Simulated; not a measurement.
# BF₃H₅NSi: reading failed and doubtful runs

Aim: try 2 inputs for BF₃H₅NSi as typed, read how each ends, and find what has to change.

The runs use an electronic-structure code, Gaussian basis; the settings change from run to run.

### Step 1. The molecule

The geometry comes from an earlier relaxation with PBE0-D4 in a triple-zeta def2 set; it is a stationary point, not always the lowest conformer.

SMILES `F[B-](F)(F)[NH2+][SiH3]`, 11 atoms, charge 0, spin multiplicity 1.

Atoms are counted from 1 here; the program's logs count them from 0.

Bond lengths: F1–B2 1.369 Å, B2–F3 1.378 Å, B2–F4 1.366 Å, B2–N5 1.675 Å, N5–Si6 1.810 Å, N5–H7 1.017 Å, N5–H8 1.017 Å, Si6–H9 1.474 Å, Si6–H10 1.484 Å, Si6–H11 1.473 Å. Angles: F1–B2–F3 113.5°, F1–B2–F4 114.3°, F1–B2–N5 104.5°, F3–B2–F4 113.7°, F3–B2–N5 104.0°, F4–B2–N5 105.5°, B2–N5–Si6 111.5°, B2–N5–H7 106.9°, B2–N5–H8 107.2°, Si6–N5–H7 112.5°, Si6–N5–H8 111.6°, H7–N5–H8 106.7°, N5–Si6–H9 106.9°, N5–Si6–H10 106.5°, N5–Si6–H11 107.3°, H9–Si6–H10 110.4°, H9–Si6–H11 114.4°, H10–Si6–H11 110.9°.

### Step 2. Attempt 1

File in.yaml:

```yaml
crystal:
  periodic: [false, false, false]
  atoms:
    - {symbol: F, position_ang: [-1.340735, -1.357122, -0.045178]}
    - {symbol: B, position_ang: [-0.254473, -1.325402, -0.139791]}
    - {symbol: F, position_ang: [0.494566, -1.042979, 1.314450]}
    - {symbol: F, position_ang: [0.268000, -2.501833, -1.075150]}
    - {symbol: N, position_ang: [-0.014137, 0.196888, -0.674573]}
    - {symbol: Si, position_ang: [0.064856, 1.342579, 0.728860]}
    - {symbol: H, position_ang: [-0.361298, 0.255584, -1.518917]}
    - {symbol: H, position_ang: [0.714765, -0.167979, -1.195774]}
    - {symbol: H, position_ang: [1.434505, 1.095217, 1.193208]}
    - {symbol: H, position_ang: [0.264816, 2.711031, -0.266713]}
    - {symbol: H, position_ang: [-0.730637, 1.151218, 1.607451]}
basis:
  gaussian: {orbitals: STO-3G}
magnetization: {spin_polarized: true, initial_magnetization: 2}
hamiltonian: {xc: {name: wB97X}}
outputs: {forces: true}
```

Started as:

```
$ dft run in.yaml --threads 4 --pin off --events-out ev --progress --plain --max-ram 10444MiB
```

Output:

```text
Error: YAML parse error: error: line 19 column 1: unknown field `outputs`, expected one of crystal, accuracy, basis, kpoints, hamiltonian, magnetization, projection, total_charge, correlation, batch, efield, external_charges, scf, relax, neb, saddle, md, ramp, phonons, dielectric, real_time, elastic, magnetic_configurations, gw, evaluate, workflow, output, checkpoint, execution
  --> <input>:19:1
   |
17 | magnetization: {spin_polarized: true, initial_magnetization: 2}
18 | hamiltonian: {xc: {name: wB97X}}
19 | outputs: {forces: true}
   | ^ unknown field `outputs`, expected one of crystal, accuracy, basis, kpoints, hamiltonian, magnetization, projection, total_charge, correlation, batch, efield, external_charges, scf, relax, neb, saddle, md, ramp, phonons, dielectric, real_time, elastic, magnetic_configurations, gw, evaluate, workflow, output, checkpoint, execution
```

Run time: 0.05 s. Hardware: 4 threads of Intel Xeon 6975P-C, shared host.

Diagnosis: The program refused the input. The input holds a key that doesn't belong there. It also asks for charge 0 and multiplicity 3, another species or state than the molecule above. Its coordinates are also moved off the relaxed structure (shortest distance 0.91 Å, against 1.02 Å), and have to be restored too. Fix: remove the key, or spell it as the input reference has it, and set charge and spin to those of the species named.

### Step 3. Attempt 2

File in.yaml:

```yaml
crystal:
  periodic: [false, false, false]
  atoms:
    - {symbol: F, position_ang: [-1.587373, -1.500868, 0.055003]}
    - {symbol: B, position_ang: [-0.221757, -1.445079, -0.019553]}
    - {symbol: F, position_ang: [0.392666, -1.381104, 1.212221]}
    - {symbol: F, position_ang: [0.333096, -2.365582, -0.863177]}
    - {symbol: N, position_ang: [0.099678, 0.046373, -0.711436]}
    - {symbol: Si, position_ang: [0.159359, 1.356711, 0.535825]}
    - {symbol: H, position_ang: [-0.619106, 0.208456, -1.412318]}
    - {symbol: H, position_ang: [0.982064, -0.036738, -1.210853]}
    - {symbol: H, position_ang: [1.466582, 1.249273, 1.208755]}
    - {symbol: H, position_ang: [0.059517, 2.642234, -0.199499]}
    - {symbol: H, position_ang: [-0.999326, 1.169222, 1.425433]}
basis:
  gaussian: {orbitals: 6-31G}
hamiltonian: {xc: {name: PBE0}, dispersion: rvv10}
accuracy: high
output: {forces: true}
```

Same command.

Output:

```text
Error: inconsistent input (hamiltonian.dispersion, hamiltonian.xc): `dispersion: rvv10` has no transferable b for PBE exchange — Sabatini et al. (2013) fitted b=6.3 to rPW86, and the PBE refits of Peng & Perdew (2017) are task-dependent (b=6.6 S22 / b=10.0 layered). Use `xc: {exchange: rpw86, correlation: pbe}` for the original rVV10 or `xc: r2scan` for the r²SCAN+rVV10 pairing
```

It took 0.05 s on 4 threads of Intel Xeon 6975P-C, shared host.

What is wrong: Refused before any calculation. The dispersion term doesn't go with the functional. Fix: leave the dispersion key out, or pick one that has parameters for this functional.

### Step 4. How the tries ended

```csv
attempt,level,ended,cause,time
1,wB97X/STO-3G,refused,the input holds a key that doesn't belong there,0.05 s
2,PBE0/6-31G,refused,the dispersion term doesn't go with the functional,0.05 s
```

**Reading.** 2 refused. A refusal costs next to no computing time.
